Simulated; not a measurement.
# BGeS (doublet): relaxing a cheap start

Where does this start of BGeS (doublet) end when it is relaxed?

Method: UKS PBE0/def2-TZVP; program: unnamed code, Gaussian basis.

## (1) Starting geometry

3 atoms, charge 0, spin multiplicity 2.

Atoms are counted from 1 here; the program's logs count them from 0.

Bond lengths: B1–S2 1.740 Å, B1–Ge3 2.031 Å, S2–Ge3 2.265 Å. Angles: S2–B1–Ge3 73.4°, B1–S2–Ge3 59.2°, B1–Ge3–S2 47.4°.

The start was built by rule and, where that kept it together, relaxed with GFN2-xTB. Sticks and bond lists go by distance. No spin-orbit coupling is included. 

## (2) Relaxation

in.yaml reads:

```yaml
crystal:
  periodic: [false, false, false]
  atoms:
    - {symbol: B, position_ang: [-1.405396, -0.490962, -0.004568]}
    - {symbol: S, position_ang: [-0.941644, 1.185998, 0.009803]}
    - {symbol: Ge, position_ang: [0.624828, -0.450457, -0.003647]}
basis:
  gaussian: {orbitals: def2-TZVP}
magnetization: {spin_polarized: true, initial_magnetization: 1}
hamiltonian: {xc: pbe0}
relax: {f_tol: 0.004, max_steps: 80}
```

Command:

```sh
$ dft run in.yaml --threads 1 --pin off --events-out ev --progress --plain --max-ram 2176MiB
```

The program printed:

```text
Functional definition: PBE0
  name "PBE0"
  cite "Adamo & Barone, J. Chem. Phys. 110, 6158 (1999) doi:10.1063/1.478522"
  cite "Perdew, Burke & Ernzerhof, Phys. Rev. Lett. 77, 3865 (1996) doi:10.1103/PhysRevLett.77.3865"
  parent pbe
  parameter a = 0.25
  parameter kappa = 0.804
  parameter beta = 0.06672455060314922
  exchange = (1 - a)*pbe_x(kappa = kappa, mu = beta*pi^2/3) + a*exact_x
  correlation = pbe_c(beta = beta)
841 factors; their error is unknown
mean field evaluation 1: about -68013.6982 eV, gradient 2.1e1 eV
mean field evaluation 2: about -68001.0980 eV, gradient 4.3e1 eV
mean field evaluation 4: about -68016.4032 eV, gradient 2.4e0 eV
mean field evaluation 8: about -68016.4805 eV, gradient 1.5e-1 eV
mean field evaluation 16: about -68016.7767 eV, gradient 8.2e-4 eV
mean field -68016.77674028 eV, -2499.5704417782 hartree, gradient 2.5e-5 eV, S^2 0.757021; 1 other end points of the search recorded, 0 dependent functions left out
the calculation of the forces begins
reference -68016.77676245 eV, -2499.5704425930 hartree; 27, 26 occupied and 89, 90 virtual orbitals, 841 factors
relax step   1: F+E_penalty+E_count = -68016.77674028 eV  Δ(F+E_penalty+E_count) = +0.000e0 eV  max|allowed force component| = 5.549e-1 eV/Å  Δτ_max = 0.0000 Å  (53 SCF iters, accepted)
these checks for a lower state are left out or cut short: starts, cluster_reference, orbital_swaps, neighbouring_geometries, increment
841 factors; their error is unknown
mean field evaluation 32: about -68016.4909 eV, gradient 4.1e-3 eV
mean field -68016.78677875 eV, -2499.5708106849 hartree, gradient 2.1e-5 eV, S^2 0.757408; 0 other end points of the search recorded, 0 dependent functions left out
the calculation of the forces begins
reference -68016.78680089 eV, -2499.5708114989 hartree; 27, 26 occupied and 89, 90 virtual orbitals, 841 factors
relax step   2: F+E_penalty+E_count = -68016.78677875 eV  Δ(F+E_penalty+E_count) = -1.004e-2 eV  max|allowed force component| = 2.528e-1 eV/Å  Δτ_max = 0.0125 Å  (43 SCF iters, accepted)
these checks for a lower state are left out or cut short: starts, cluster_reference, orbital_swaps, neighbouring_geometries, increment
841 factors; their error is unknown
mean field -68016.78892548 eV, -2499.5708895760 hartree, gradient 2.4e-5 eV, S^2 0.757649; 0 other end points of the search recorded, 0 dependent functions left out
the calculation of the forces begins
reference -68016.78894760 eV, -2499.5708903890 hartree; 27, 26 occupied and 89, 90 virtual orbitals, 841 factors
relax step   3: F+E_penalty+E_count = -68016.78892548 eV  Δ(F+E_penalty+E_count) = -2.147e-3 eV  max|allowed force component| = 2.822e-2 eV/Å  Δτ_max = 0.0072 Å  (42 SCF iters, accepted)
these checks for a lower state are left out or cut short: starts, cluster_reference, orbital_swaps, neighbouring_geometries, increment
841 factors; their error is unknown
mean field -68016.78895130 eV, -2499.5708905248 hartree, gradient 3.4e-5 eV, S^2 0.757653; 0 other end points of the search recorded, 0 dependent functions left out
the calculation of the forces begins
reference -68016.78897341 eV, -2499.5708913375 hartree; 27, 26 occupied and 89, 90 virtual orbitals, 841 factors
relax step   4: F+E_penalty+E_count = -68016.78895130 eV  Δ(F+E_penalty+E_count) = -2.582e-5 eV  max|allowed force component| = 3.238e-3 eV/Å  Δτ_max = 0.0011 Å  (35 SCF iters, accepted)
841 factors; their error is unknown
mean field evaluation 64: about -68016.4925 eV, gradient 1.5e-1 eV
mean field -68016.78895130 eV, -2499.5708905248 hartree, gradient 3.4e-5 eV, S^2 0.757653; 2 other end points of the search recorded, 0 dependent functions left out
the calculation of the forces begins
reference -68016.78897341 eV, -2499.5708913375 hartree; 27, 26 occupied and 89, 90 virtual orbitals, 841 factors
Total energy: -68016.78897341 eV, -2499.5708913375 hartree
Atom 0 at    -1.422511    -0.496351    -0.004619 Å, force     0.002275    -0.000672    -0.000005 eV/Å
Atom 1 at    -0.942560     1.193739     0.009868 Å, force    -0.002219     0.003238     0.000027 eV/Å
Atom 2 at     0.642858    -0.452810    -0.003662 Å, force    -0.000055    -0.002566    -0.000022 eV/Å
Dipole moment:     0.286867    -0.024969    -0.000130 e Å
```

Run time: 56 s. Hardware: 1 thread of Arm Neoverse N1, shared host; peak memory 0.28 GiB.

The steps of the relaxation:

```
step  energy from step 1 (eV)  largest force component (eV/Å)
   1                   0.0000                          0.5549
   2                  -0.0100                          0.2528
   3                  -0.0122                          0.0282
   4                  -0.0122                          0.0032
```

Bonds that changed most:

```
  bond  before (Å)  after (Å)  change (Å)
B1–Ge3       2.031      2.066      +0.035
S2–Ge3       2.265      2.286      +0.020
 B1–S2       1.740      1.757      +0.017
```

Mulliken charges at the end point, from the report:

```
atom  value (e)
  B1      -0.10
  S2      -0.11
 Ge3       0.21
```

At the end: Bond lengths: B1–S2 1.757 Å, B1–Ge3 2.066 Å, S2–Ge3 2.286 Å. Angles: S2–B1–Ge3 72.9°, B1–S2–Ge3 59.8°, B1–Ge3–S2 47.3°.

## (3) What came out

| quantity | value |
| --- | --- |
| steps | 4 |
| energy gained | 0.012 eV |
| shift from the start (rms) | 0.015 Å |
| total energy | -68016.7890 eV |
| dipole moment | 1.38 D |
| ⟨S²⟩ | 0.758 |

The bonds of the start are those of the end. B1–Ge3 went from 2.031 to 2.066 Å. No vibrations were run, so this is a stationary point, not a proven minimum, and this spin need not be the ground state's.
